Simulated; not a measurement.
**Zr2Se3S3: guest atoms put in**

The task, for Zr2Se3S3: test it as a host for Zn.

Computed with an electronic-structure code (DFT PBE+D3(BJ), scalar-relativistic, plane waves, PAW, unless a step's input says otherwise).

4 further runs of the same task are left out: 1 that didn't finish, 3 set aside as unsound or not needed.

### 1 The structure to begin with

Symmetry: Pm, No. 6, monoclinic system. Conventional cell: a = 5.275 Å, b = 3.678 Å, c = 9.217 Å, α = 90.00°, β = 96.94°, γ = 90.00°. Zr (site symmetry m) has 2 S at 2.60 Å and 6 Se at 2.74 to 2.81 Å as nearest neighbours. Around Zr (site symmetry m) lie 4 S at 2.60 to 2.61 Å and 4 Se at 2.73 to 2.81 Å. Se (site symmetry m) has 1 S at 2.25 Å and 2 Zr at 2.74 Å as nearest neighbours. Se (site symmetry m) has 4 Zr at 2.73 to 2.81 Å as nearest neighbours. Se (site symmetry m) has 4 Zr at 2.74 to 2.81 Å as nearest neighbours. Around S (site symmetry m) lie 1 S at 2.09 Å and 2 Zr at 2.61 Å. S (site symmetry m) is surrounded by 1 Se at 2.25 Å and 2 Zr at 2.60 Å. S (site symmetry m) has 1 S at 2.09 Å and 2 Zr at 2.60 Å as nearest neighbours.

Coordinates:

```xyz
8
Lattice="5.2752 0.0000 -0.0291 0.0000 3.6783 0.0000 -1.0630 0.0000 9.1558" Properties=species:S:1:pos:R:3 pbc="T T T"
Zr    3.4173    1.8391    3.0723
Zr    0.7836    0.0000    6.0789
Se    2.2865    0.0000    1.3891
Se    0.7806    1.8391    4.0558
Se    3.4165    0.0000    5.1001
S    -0.2243    1.8391    7.6389
S     4.5234    0.0000    1.6125
S     1.8652    1.8391    7.5593
```

It goes back to an entry of the Materials Project, which need not be the stable form.

This cell was relaxed beforehand with the same method: volume 22.19 Å³/atom, gap on the mesh 0.33 eV.

Reference energy of this cell: -27493.0191 eV (8 atoms, 6×8×4 mesh, zero smearing).

### 2 Case: 1 Zn put on empty site 1 in one host cell

The empty site lies 2.49 Å from the nearest host atom; the cell of 1 host cell is widened for the start only if the site is tight.

The cell holds 2 Zr, 3 Se, 3 S, 1 Zn: a = 5.275 Å, b = 3.678 Å, c = 9.217 Å, α = 90.00°, β = 96.94°, γ = 90.00°.

### 3 A first look at the start

File input.yaml:

```yaml
crystal:
  lattice:
    - [5.275215947, 0.0, -0.029130751]
    - [0.0, 3.6782803308, 0.0]
    - [-1.0630059956, 0.0, 9.1558369061]
  atoms:
    - { symbol: Zr, position: [0.7158865222, 0.5, 0.3378325935] }
    - { symbol: Zr, position: [0.2825106797, 0.0, 0.6648393177] }
    - { symbol: Se, position: [0.4643057398, 0.0, 0.153198667] }
    - { symbol: Se, position: [0.237394792, 0.5, 0.4437293206] }
    - { symbol: Se, position: [0.7603864175, 0.0, 0.5594490361] }
    - { symbol: S, position: [0.125677382, 0.5, 0.8347200433] }
    - { symbol: S, position: [0.8935498431, 0.0, 0.178955376] }
    - { symbol: S, position: [0.5202886238, 0.5, 0.8272766459] }
    - { symbol: Zn, position: [0.8333333333, 0.0, 0.8888888889] }
basis:
  ecutwfc: 420
kpoints:
  mp_grid: { grid: [4, 6, 2] }
hamiltonian:
  xc: pbe
  dispersion: d3bj
scf:
  occupations: { method: gaussian, width: 0.1 }
output:
  forces: true
  stress: true
  eigenvalues: true
```

Command:

```console
$ dft run input.yaml --threads 2 --pin off --max-ram 5120MiB --backend cpu --events-out ev --progress --plain --runs-dir out
```

The program printed:

```text
[... 41 lines left out ...]
SCF 1 converged in 10 iterations: F = -30811.149742 eV  dr2 = 2.67e-8
SCF converged after 10 iterations
Free energy (F): -30811.149742 eV
Harris-Foulkes:  -30811.149742 eV  (|F-HF|=1.22e-8)
Internal energy: -30811.125660 eV  (E = F + TS)
E sigma→0 (E₀):  -30811.137701 eV
Entropy (-TS):   -0.024082 eV (-2.676 meV/atom)
Fermi energy:    11.187388 eV
--- Per-component energies (eV) ---
  E_band       = -1212.367576
  E_kinetic    = 1485.721632
  E_local      = -11330.676424  (includes V_loc(G=0)·N_el)
  E_nonlocal   = -928.486818
  E_hartree    = 5237.659369
  E_xc         = -1071.101730
  E_vxc        = -999.701047  (∫ρ·V_xc dr)
  E_paw        = -15270.042631  (= ΣΔE_a)
  E_vpaw       = 85.454822  (= ΣTr[D̂ρ^β])
  E_aug_tail   = -0.002093  (compensation charges beyond the density's cutoff)
  E_ewald      = -8930.445327
  E_disp       = -3.751638  (pairwise vdW)
  E_smearing   = -0.024082  (= −TS)
  E_closure    = 0.000000  (closes the sum)
  Σ components = -30811.149742   (vs F -30811.149742, Δ=0.00e0)
--- Forces (eV/Å), atoms counted from 1 ---
  atom   1  Zr    -0.13410796    -0.00000000    -0.25890406
  atom   2  Zr    -0.06918918    -0.00000000    -1.65183556
  atom   3  Se    -1.87110544    -0.00000000     0.27643212
  atom   4  Se     0.02768498    -0.00000000     0.14659249
  atom   5  Se     0.02179351    -0.00000000    -0.07530520
  atom   6  S     -1.80069339    -0.00000000     0.79276132
  atom   7  S      1.89059672     0.00000000    -0.62706687
  atom   8  S      1.88509022     0.00000000     0.79734406
  atom   9  Zn     0.04999927     0.00000000     0.60003592
  max |Σ_I F_I| component: 6.87e-5 eV/Å
--- Stress (GPa, compression-positive) ---
        8.231340      -0.000000      -0.124845
       -0.000000       1.266089      -0.000000
       -0.124845      -0.000000       0.553863
  P = ⅓ Tr σ = 3.3504 GPa (33.504 kbar)
--- Band table (eV; the first three rows and the last of 24) ---
  k-point 0: bands = ["-38.8101", "-38.4520", "-37.1206", "-37.0574", "-37.0565", "-36.8804", "-36.8776", "-36.7077", "-36.7056", "-36.6747", "-36.6720", "-36.6603", "-36.5510", "-36.5494", "-36.5461", "-36.5413", "-36.5398", "-16.9183", "-16.8921", "-16.8467", "-16.5889", "-16.4726", "-16.4603", "-5.7422", "-4.4281", "-2.8003", "-1.6400", "-1.4854", "-0.4693", "2.0003", "3.1002", "3.3217", "3.3987", "3.4085", "3.5298", "4.4673", "5.0340", "5.4945", "5.6057", "5.6946", "7.0404", "7.5136", "8.3089", "8.3749", "8.5243", "8.6345", "9.4683", "9.7250", "9.9920", "10.4657", "10.6633", "11.1208", "12.4790", "12.7421", "13.0934", "13.1816", "13.3404", "13.5799", "13.7604", "13.8892", "13.8983", "14.2959"]
  k-point 1: bands = ["-38.8101", "-38.4520", "-37.1206", "-37.0574", "-37.0565", "-36.8804", "-36.8776", "-36.7077", "-36.7056", "-36.6747", "-36.6720", "-36.6603", "-36.5510", "-36.5494", "-36.5461", "-36.5413", "-36.5398", "-16.9183", "-16.8921", "-16.8467", "-16.5889", "-16.4726", "-16.4603", "-5.7303", "-4.4636", "-2.7676", "-1.6345", "-1.4882", "-0.4715", "2.0090", "3.1002", "3.3520", "3.3991", "3.4097", "3.6175", "4.1862", "4.7058", "5.4908", "5.6785", "6.2765", "7.0316", "7.7474", "8.2671", "8.3639", "8.4681", "8.5260", "9.2464", "9.7389", "9.9592", "10.3498", "10.5441", "11.2073", "12.5985", "12.6672", "13.0392", "13.1381", "13.4276", "13.6394", "13.7703", "13.8607", "13.9508", "14.7702"]
  k-point 2: bands = ["-38.8077", "-38.4498", "-37.1206", "-37.0574", "-37.0566", "-36.8802", "-36.8774", "-36.7078", "-36.7056", "-36.6745", "-36.6720", "-36.6600", "-36.5510", "-36.5494", "-36.5460", "-36.5414", "-36.5395", "-16.9168", "-16.8905", "-16.8861", "-16.5793", "-16.5223", "-16.4546", "-5.6349", "-4.3412", "-2.7079", "-1.6193", "-1.4580", "-0.4164", "2.1501", "3.1442", "3.2475", "3.4112", "3.4516", "3.4784", "4.5244", "4.9955", "5.1639", "5.8263", "5.9959", "6.7455", "7.3563", "7.5547", "7.7638", "8.5430", "8.6258", "9.1584", "9.3306", "9.4072", "9.5967", "11.0951", "11.5260", "12.3780", "12.7290", "12.9781", "13.2349", "13.5553", "13.8180", "13.8731", "14.0432", "14.5381", "14.5616"]
  k-point 23: bands = ["-38.8001", "-38.4430", "-37.1204", "-37.0572", "-37.0569", "-36.8798", "-36.8769", "-36.7084", "-36.7054", "-36.6740", "-36.6721", "-36.6595", "-36.5516", "-36.5491", "-36.5455", "-36.5415", "-36.5390", "-17.0606", "-16.8777", "-16.8659", "-16.6722", "-16.5451", "-16.4438", "-5.1491", "-3.8624", "-2.0531", "-1.9217", "-1.7088", "-1.0888", "2.8467", "3.1580", "3.2375", "3.3988", "3.4368", "4.1197", "4.2493", "5.0162", "5.8523", "5.9900", "6.2420", "6.4672", "6.6947", "6.9588", "7.2273", "7.5675", "8.0614", "8.2691", "8.5101", "8.5993", "8.8656", "10.2963", "11.1563", "11.8712", "12.9636", "13.1356", "13.3914", "13.4927", "13.7104", "14.0558", "14.3935", "14.4435", "14.8458"]
```

It took 6.3 s on 2 threads of Intel Xeon 6975P-C (Granite Rapids), shared host; peak memory 0.61 GiB.

The probe gives pressure 3.4 GPa, largest force 2.05 eV/Å, gap on this mesh none (metal). With stress or forces this large, a rough relaxation on a coarse mesh goes ahead of the careful one.

### 4 Rough relaxation on the coarse mesh

Edit input.yaml of step 3 so:

```diff
@@ -28 +28,6 @@
   eigenvalues: true
+relax:
+  adjacent_minimum: "off"
+  f_tol: 0.0325
+  max_steps: 70
+  cell: { stress_tol: 0.24 }
```

Command:

```console
$ dft run input.yaml --threads 2 --pin off --max-ram 5120MiB --backend cpu --events-out ev --progress --plain --runs-dir out
```

The program printed (excerpt; [...] marks lines left out):

```text
Warning: RAYON_NUM_THREADS=2 ignored (pool sized by the plan → 2); use --threads N
[...]
Pseudopotentials: kind: paw
Pseudopotential: Zr, paw, valence charge 12, recommended cutoff 420 eV (normal), Zr.paw
Pseudopotential: Se, paw, valence charge 16, recommended cutoff 420 eV (normal), Se.paw
Pseudopotential: S, paw, valence charge 6, recommended cutoff 420 eV (normal), S.paw
Pseudopotential: Zn, paw, valence charge 12, recommended cutoff 420 eV (normal), Zn.paw
[...]
relax step   5: F+E_penalty+E_count = -30811.92375696 eV  Δ(F+E_penalty+E_count) = +1.903e-1 eV  max|allowed force component| = 1.058e0 eV/Å  Δτ_max = 0.1626 Å  P = -1.174 GPa  Ω = 178.510 Å³  energy of the carried Pulay correction = -1.765e-4 eV  (11 SCF iters, dr2 threshold 9.00e-7 eV, [...]
SCF iter  14: F=-30812.200687 eV  HF=-30812.200687 eV  |F-HF|=1.65e-9  |Δ(HF+E_count)|=  2.66e-10  Δρ=7.56e-7  dr2=8.72e-10  ethr=2.03e-12  ⟨swp⟩=9.6  Hψ=6437  notcnv=0
[...]
```

(Continued in part 2 of 3.)
